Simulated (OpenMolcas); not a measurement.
# Au²⁺ among point charges: CASSCF and CASPT2 levels and susceptibility

How does a field of 3 point charges split the states of Au²⁺, and what χT follows?

Method: state-averaged CASSCF and CASPT2, spin-orbit coupling by RASSI with atomic mean-field integrals. Code: OpenMolcas 26.06.

## Step 1: The atom as given

```
Species                           : Au²⁺ (gold, Z = 79, 77 electrons)
Basis                             : ANO-RCC-VDZP [7s6p4d2f], 59 functions
Scalar Hamiltonian                : DKH2, point nucleus
Inactive shells                   : 1s 2s 2p 3s 3p 3d 4s 4p 4d 4f 5s 5p
Active space                      : 9 electrons in 5 orbitals (5d)
Some configurations of this space : 5d⁹
Orbitals                          : optimised for each spin and parity, averaged over all roots
```

Outer shells as boxes (Hund's rule):

5d9
```
5d [↑↓][↑↓][↑↓][↑↓][↑ ]
```

The ion sits among 3 point charges of -1 e arranged as a planar triangle (D3h), 2.17 Å from the ion.

The work runs as a chain of OpenMolcas steps in one folder; each step below is one input file. Labels, J, g values, rates, χT and fits are worked out afterwards by a script from the matrices that RASSI stores.

## Step 2: GATEWAY and SEWARD: basis and integrals

a.inp reads:

```
&GATEWAY
Coord
1

Au 0.0 0.0 0.0
Basis=ANO-RCC-VDZP
Group=NoSym
NoMove
AngMom=0.0 0.0 0.0
AMFI
XField
3 Angstrom 0
2.170000 0.000000 0.000000 -1.000000
-1.085000 1.879275 0.000000 -1.000000
-1.085000 -1.879275 0.000000 -1.000000
&SEWARD
```

The run is started by

```bash
$ OMP_NUM_THREADS=1 MOLCAS_MEM=1689 MOLCAS_PROJECT=a pymolcas a.inp > a.log
```

What it wrote:

```text
Basis set label: AU.ANO-RCC...7S6P4D2F.

      Electronic valence basis set:
      ------------------
      Associated Effective Charge  79.000000 au
      Associated Actual Charge     79.000000 au
      Nuclear Model: Point charge

      Shell  nPrim  nBasis  Cartesian Spherical Contaminant
         s      24       7        X
         p      21       6        X
         d      15       4                 X
         f      11       2                 X
                  Relativistic Douglas-Kroll-Hess integrals:
                    - DKH order of Hamiltonian: 2
                    - DKH order of Properties : 0
                  Atomic mean-field integrals
```

## Step 3: CASSCF: doublets, 5 roots

a.inp reads:

```
&RASSCF
FileOrb=start.orb
Symmetry=1
Spin=2
nActEl=9 0 0
Inactive=34
Ras2=5
CIRoot=5 5 1
SDav=5
CIMx=300
Iter=120 100
PrWF=0.3
OrbListing=Nothing
MaxOrb=0
>>> COPY $Project.JobIph JOB001
```

The run is started by

```bash
$ OMP_NUM_THREADS=1 MOLCAS_MEM=1689 MOLCAS_PROJECT=a pymolcas a.inp > a.log
```

start.orb holds the contracted functions of the basis, ordered by shell, or the orbitals of the step before.

What it wrote:

```text
Wave function specifications:
      -----------------------------

      Number of closed shell electrons          68
      Number of electrons in active shells       9
      Max number of holes in RAS1 space          0
      Max nr of electrons in RAS3 space          0
      Number of inactive orbitals               34
      Number of active orbitals                  5
      Number of secondary orbitals              20
      Spin quantum number                      0.5
      State symmetry                             1
Orbital specifications:
      -----------------------

      Symmetry species                           1
                                                 a
      Frozen orbitals                            0
      Inactive orbitals                         34
      Active orbitals                            5
      RAS1 orbitals                              0
      RAS2 orbitals                              5
      RAS3 orbitals                              0
      Secondary orbitals                        20
      Deleted orbitals                           0
      Number of basis functions                 59
      Number of CSFs                             5
      Number of root(s) required                 5
      Iter CI   SX   CI       RASSCF       Energy    max ROT     max BLB   max BLB  Level Ln srch  Step   QN
          iter iter root      energy       change     param      element    value   shift minimum  type update
 Nr of preliminary CI iterations:   1
      Total energies have been shifted. Add               -18000.00 au
        1   1    7    0  -994.02084875    0.00E+00   8.95E-02   35  48 1  2.81E-01*  0.00   0.00    SX    NO
        2   1    7    0  -994.09126956   -7.04E-02* -4.03E-02   34  47 1  1.08E-01*  0.00   0.00    SX    NO
        3   1    7    0  -994.10493575   -1.37E-02*  2.30E-02   39  52 1  6.65E-02*  0.00   0.00    SX    NO
        4   1    7    0  -994.10980388   -4.87E-03*  1.50E-02   37  50 1 -3.97E-02*  0.00   0.00    SX    NO
        5   1    7    0  -994.11158982   -1.79E-03*  5.49E-03   36  49 1  2.59E-02*  0.00   0.62    QN   YES
        6   1    6    0  -994.11273603   -1.15E-03* -3.78E-03   37  40 1 -3.61E-03*  0.00   1.06    QN   YES
        7   1    6    0  -994.11276600   -3.00E-05* -2.84E-03   37  40 1 -1.93E-03*  0.00   1.76    LS   YES
        8   1    6    0  -994.11277281   -6.82E-06*  1.07E-03   37  50 1 -1.21E-03*  0.00   1.01    QN   YES
        9   1    5    0  -994.11277590   -3.09E-06*  2.27E-04   37  50 1 -2.16E-04*  0.00   1.21    QN   YES
       10   1    4    0  -994.11277601   -1.06E-07* -2.17E-05   35  43 1  3.31E-05   0.00   1.04    QN   YES
       11   1    4    0  -994.11277601   -2.07E-09   1.09E-05   39  42 1 -1.11E-05   0.00   1.46    QN   YES
      Convergence after 11 iterations
       12   1    4    0  -994.11277601   -2.80E-10   1.09E-05   35  48 1  3.93E-07   0.00   1.46    QN   YES
      Natural orbitals and occupation numbers for root  1
      sym 1:   1.000000   2.000000   2.000000   2.000000   2.000000
      Natural orbitals and occupation numbers for root  2
      sym 1:   2.000000   2.000000   2.000000   1.000000   2.000000
      Natural orbitals and occupation numbers for root  3
      sym 1:   1.000000   2.000000   2.000000   2.000000   2.000000
::    RASSCF root number  1 Total energy: -18994.12769873
::    RASSCF root number  2 Total energy: -18994.12769873
::    RASSCF root number  3 Total energy: -18994.10439677
::    RASSCF root number  4 Total energy: -18994.10439677
::    RASSCF root number  5 Total energy: -18994.09968907
```

## Step 4: RASSI: spin-orbit coupling between the states

a.inp reads:

```
&RASSI
NrOfJobIphs=1 5
1 2 3 4 5
IphNames
JOB001
EJob
SpinOrbit
DIPRint=1.0
SOCoupling=1000.0
Subsets=2
Property=9
'ANGMOM' 1 'ANGMOM' 2 'ANGMOM' 3 'MLTPL  1' 1 'MLTPL  1' 2 'MLTPL  1' 3
'AMFI' 1 'AMFI' 2 'AMFI' 3
SOProperty=3
'ANGMOM' 1 'ANGMOM' 2 'ANGMOM' 3
```

The run is started by

```bash
$ OMP_NUM_THREADS=1 MOLCAS_MEM=1689 MOLCAS_PROJECT=a pymolcas a.inp > a.log
```

What it wrote:

```text
SPIN-FREE ENERGIES:
  (Shifted by EMIN (a.u.) =     -18994.1276987304)

 SF State       Relative EMIN(au)   Rel lowest level(eV)    D:o, cm**(-1)      L_eff

     1             0.0000000000        0.0000000000              0.0000         2.0
     2             0.0000000013        0.0000000352              0.0003         2.0
     3             0.0233019606        0.6340786493           5114.1892         2.0
     4             0.0233019606        0.6340786493           5114.1892         2.0
     5             0.0280096617        0.7621817227           6147.4102         2.0
     Dipole printing threshold changed to   1.00000000E+00

++ Dipole transition strengths (spin-free states):
   -----------------------------------------------
     for osc. strength at least  1.00000000E+00

  ( Max oscillator strength is only    5.6945564395856247E-006 )
--
Eigenvalues of complex Hamiltonian:
   -----------------------------------
  (Shifted by EMIN (a.u.) =     -18994.1276987304)

 SO State       Relative EMIN(au)   Rel lowest level(eV)    D:o, cm**(-1)     J-value

     1            -0.0250229473        0.0000000000              0.0000         1.2
     2            -0.0250229473        0.0000000000              0.0000         1.2
     3            -0.0074204439        0.4789885187           3863.3029         2.1
     4            -0.0074204439        0.4789885187           3863.3029         2.1
     5             0.0021923606        0.7405662536           5973.0697         2.4
     6             0.0021923606        0.7405662536           5973.0697         2.4
     7             0.0436736822        1.8693305199          15077.1674         0.9
     8             0.0436736822        1.8693305199          15077.1674         0.9
     9             0.0611909325        2.3459991827          18921.7595         1.4
    10             0.0611909325        2.3459991827          18921.7595         1.4
Weights of the five most important spin-orbit-free states for each spin-orbit state.

 SO State  Total energy (au)           Spin-free states, spin, and weights
 -------------------------------------------------------------------------------------------------------
    1        -0.025023       1 0.5  0.5000    2 0.5  0.5000    4 0.5  0.0000    3 0.5  0.0000    5 0.5  0.0000
    2        -0.025023       1 0.5  0.5000    2 0.5  0.5000    4 0.5  0.0000    3 0.5  0.0000    5 0.5  0.0000
    3        -0.007420       3 0.5  0.3175    4 0.5  0.3175    2 0.5  0.1825    1 0.5  0.1825    5 0.5  0.0000
    4        -0.007420       3 0.5  0.3175    4 0.5  0.3175    2 0.5  0.1825    1 0.5  0.1825    5 0.5  0.0000
    5         0.002192       5 0.5  0.5624    4 0.5  0.2188    3 0.5  0.2188    1 0.5  0.0000    2 0.5  0.0000
    6         0.002192       5 0.5  0.5624    4 0.5  0.2188    3 0.5  0.2188    1 0.5  0.0000    2 0.5  0.0000
    7         0.043674       2 0.5  0.3175    1 0.5  0.3175    3 0.5  0.1825    4 0.5  0.1825    5 0.5  0.0000
    8         0.043674       2 0.5  0.3175    1 0.5  0.3175    3 0.5  0.1825    4 0.5  0.1825    5 0.5  0.0000
    9         0.061191       5 0.5  0.4376    4 0.5  0.2812    3 0.5  0.2812    1 0.5  0.0000    2 0.5  0.0000
   10         0.061191       5 0.5  0.4376    4 0.5  0.2812    3 0.5  0.2812    1 0.5  0.0000    2 0.5  0.0000
 -------------------------------------------------------------------------------------------------------
```

Time for these steps: 2.2 s (1 thread, shared host).

Spin-free states, with their symmetry labels:

```csv
state,degeneracy,E (cm-1),free-ion L (%)
2E,2,0,D (100)
2E,2,5114,D (100)
2A1,1,6147,D (100)
```

With spin-orbit coupling:

```tsv
E (cm-1)	Degeneracy	Label	2S+1	g
0.0	2	E1/2	2	0.00 0.00 5.99
3863	2	E3/2	2	0.00 0.00 3.27
5973	2	E1/2	2	1.13 3.54 3.54
15077	2	E3/2	2	0.00 0.00 2.72
18922	2	E1/2	2	0.87 1.54 1.54
```

Labels of spin-orbit levels are those of the rotation subgroup (D3 for D3h). Principal g values are given for doublets only; a zero marks a field direction without first-order Zeeman splitting.

Powder χT (cm³ K/mol): 1.12 at 2 K, 1.12 at 5 K, 1.12 at 10 K, 1.13 at 20 K, 1.13 at 50 K, 1.14 at 100 K, 1.15 at 150 K, 1.16 at 200 K, 1.17 at 250 K, 1.18 at 300 K.

Orbitals of the lowest block (energies include the constant potential of the surroundings):

| shell | space | energy (hartree) | mean occupation | ⟨r²⟩ (bohr²) |
| --- | --- | --- | --- | --- |
| 1s | inactive | -2976.0226 | 2.000 | 0.000362 |
| 2s | inactive | -531.1380 | 2.000 | 0.00591 |
| 2p | inactive | -461.6518 | 6.000 | 0.00497 |
| 3s | inactive | -127.9434 | 2.000 | 0.0385 |
| 3p | inactive | -107.3133 | 6.000 | 0.0394 |
| 3d | inactive | -84.0991 | 10.000 | 0.0330 |
| 4s | inactive | -29.1724 | 2.000 | 0.187 |
| 4p | inactive | -22.2501 | 6.000 | 0.212 |
| 4d | inactive | -13.5372 | 10.000 | 0.242 |
| 4f | inactive | -3.8771 | 14.000 | 0.297 |
| 5s | inactive | -4.7641 | 2.000 | 0.997 |
| 5p | inactive | -2.8285 | 6.000 | 1.31 |
| 5d | RAS2 |  | 9.000 | 2.69 |

## Step 5: CASPT2: IPEA 0.25, imaginary shift 0.1 (closed shells correlated: 4f 5s 5p)

a.inp reads:

```
>>> COPY JOB001 $Project.JobIph
&CASPT2
Multistate=5 1 2 3 4 5
NoMult
Frozen=23
IPEA=0.25
Imaginary=0.1
MaxIter=60
WThr=0.0 0.3 0.05
PrWF=0.5
NoMix
```

What it wrote:

```text
Orbital specifications:
      -----------------------

      Symmetry species                           1
                                                 a
      Frozen orbitals                           23
      Inactive orbitals                         11
      Active orbitals                            5
      Secondary orbitals                        20
      Deleted orbitals                           0
      Number of basis functions                 59
Type of calculation                        SS-CASPT2
      Fock operator                              state-specific
      IPEA shift                                 0.25
      Real shift                                 0.00
      Imaginary shift                            0.10
      The input orbitals will be transformed to quasi-canonical
Reference energy:      -18994.1276987304
      E2 (Non-variational):      -0.3504211078
      Shift correction:          -0.0001930793
      E2 (Variational):          -0.3506141872
      Total energy:          -18994.4783129175
      Residual norm:              0.0000000924
      Reference weight:           0.92949
      Contributions to the CASPT2 correlation energy
      Active & Virtual Only:         -0.1916324883
      One Inactive Excited:          -0.1026126806
      Two Inactive Excited:          -0.0561759389
Reference energy:      -18994.1276987291
      E2 (Non-variational):      -0.3507691995
      Shift correction:          -0.0001945568
      E2 (Variational):          -0.3509637563
      Total energy:          -18994.4786624854
      Residual norm:              0.0000000938
      Reference weight:           0.92931
      Contributions to the CASPT2 correlation energy
      Active & Virtual Only:         -0.1917084856
      One Inactive Excited:          -0.1028565198
      Two Inactive Excited:          -0.0562041941
::    CASPT2 Root  1     Total energy: -18994.47831292
::    CASPT2 Root  2     Total energy: -18994.47866249
::    CASPT2 Root  3     Total energy: -18994.45427946
::    CASPT2 Root  4     Total energy: -18994.45427958
::    CASPT2 Root  5     Total energy: -18994.44881405
```

This run took 1.4 s in all on 1 thread, shared host.

SS-CASPT2: lowest energy less the reference's lowest, -0.3508 hartree; reference weights 0.929 to 0.930.

Spin-free states, with their symmetry labels:

```
state  degeneracy  E (cm-1)  free-ion L (%)
   2E           2         0         D (100)
   2E           2      5313         D (100)
  2A1           1      6513         D (100)
```

With spin-orbit coupling:

| E (cm-1) | Degeneracy | Label | 2S+1 | g |
| --- | --- | --- | --- | --- |
| 0 | 2 | E1/2 | 2 | 0.00 0.00 5.99 |
| 3990 | 2 | E3/2 | 2 | 0.00 0.00 3.25 |
| 6260 | 2 | E1/2 | 2 | 1.11 3.53 3.53 |
| 15150 | 2 | E3/2 | 2 | 0.00 0.00 2.74 |
| 19190 | 2 | E1/2 | 2 | 0.89 1.53 1.53 |

Powder χT (cm³ K/mol): 1.12 at 2 K, 1.12 at 5 K, 1.12 at 10 K, 1.13 at 20 K, 1.13 at 50 K, 1.14 at 100 K, 1.15 at 150 K, 1.16 at 200 K, 1.17 at 250 K, 1.17 at 300 K.

## Step 6: The methods side by side

A. CASSCF
B. SS-CASPT2, IPEA 0.25, imaginary shift 0.1 (closed shells correlated: 4f 5s 5p)

```
method  ground state  first state of that spin (cm-1)  first gap with spin-orbit (cm-1)  χT at 300 K
     A            2E                          2E 5114                            3863.3         1.18
     B            2E                          2E 5313                            3988.8         1.17
```

## Step 7: Summary of results

| quantity | value |
| --- | --- |
| method | SS-CASPT2, IPEA 0.25, imaginary shift 0.1 (closed shells correlated: 4f 5s 5p) |
| spin-free ground state | 2E, 2-fold in its orbital part |
| first state of the same spin within the active space | 2E at 5310 cm⁻¹ |
| lowest level | 2-fold E1/2, g = 0.00, 0.00, 5.99 |
| next level | 3988.8 cm⁻¹ |
| χT at 300 K | 1.17 cm³ K/mol |
| effective moment at 300 K | 3.06 μB |

Cost by method:

| method | time of its own steps | time with the reference |
| --- | --- | --- |
| A. CASSCF | 2.2 s | 2.2 s |
| B. SS-CASPT2, IPEA 0.25, imaginary shift 0.1, +4f 5s 5p | 1.4 s | 3.6 s |

Times are of one thread on a shared host.

**Reading.** The spin-free ground state (2E) comes to 100 % from free-ion D terms and keeps the highest spin of the shell. χT at 300 K is 1.17, against 0.38 cm³ K/mol for the spin alone, so orbital moment adds to it. CASPT2 does not keep the components of a term degenerate, and the means are used. The field of point charges can differ much from that of real complexes. Point charges carry no covalency, so the field is a model and not that of real ligands.
